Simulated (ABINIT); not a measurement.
The system is TePb2S.

```
Pb Te S
1.0
     2.22198    1.28286    7.25989
    -2.22198    1.28286    7.25989
     0.00000   -2.56572    7.25989
Pb Te S
2 1 1
Cartesian
  0.0000 0.0000 5.6254
  0.0000 0.0000 16.1542
  0.0000 0.0000 10.8898
  0.0000 0.0000 0.0000
```

The cell comes from a database or a generator and needn't be the stable form of this composition.

```yaml
Program: ABINIT 10.8.3 (patched build)
Task: single point
Functional: PBEsol
Potentials_or_basis: JTH PAW PBE v2.0
Cutoff: 599 eV
k_mesh: 7 × 7 × 7
Occupations: fermi-dirac, width 0.05 eV
Spin: no spin polarisation
```

On this cell: pressure -2.6 GPa; largest force 0.034 eV/Å; band gap on the k mesh 0.67 eV, direct.

The same run follows on a disturbed copy (atoms moved at random, drawn with an rms of 0.05 Å):

```
Pb Te S
1.0
     2.22198    1.28286    7.25989
    -2.22198    1.28286    7.25989
     0.00000   -2.56572    7.25989
Pb Te S
2 1 1
Direct
  0.25477 0.28110 0.24008
  0.74612 0.75062 0.72604
  0.50777 0.50992 0.48438
  0.00236 0.00126 0.99287
```

Task: What does the disturbed cell give?

Result: The energy moves by +1.1 meV/atom; pressure -2.5 GPa; largest force 0.133 eV/Å; band gap on the k mesh 0.68 eV, direct.

Forces on the atoms (eV/Å):
```
Pb   0.048 -0.005 -0.037
Pb  -0.048  0.022  0.057
Te   0.003 -0.072 -0.112
S   -0.003  0.055  0.092
```

Caveats: the PAW data sets were made with another functional, which shifts forces and pressure a little; spin-orbit coupling is left out, which as a rule narrows the gap of such compounds by several tenths of an eV; an odd mesh through Γ misses points on the zone boundary, where band edges often lie.

Of two timed runs behind this (PBEsol single point; inputs of 4 atoms), the shorter needed 1.7 min of wall time and the longer 5.8 min, on 4 MPI ranks of Intel Xeon 6975P-C (Granite Rapids). Launch command: `mpirun --bind-to none -np 4 abinit run.abi > log 2>&1`. The hosts were shared with other jobs, which can slow a run.
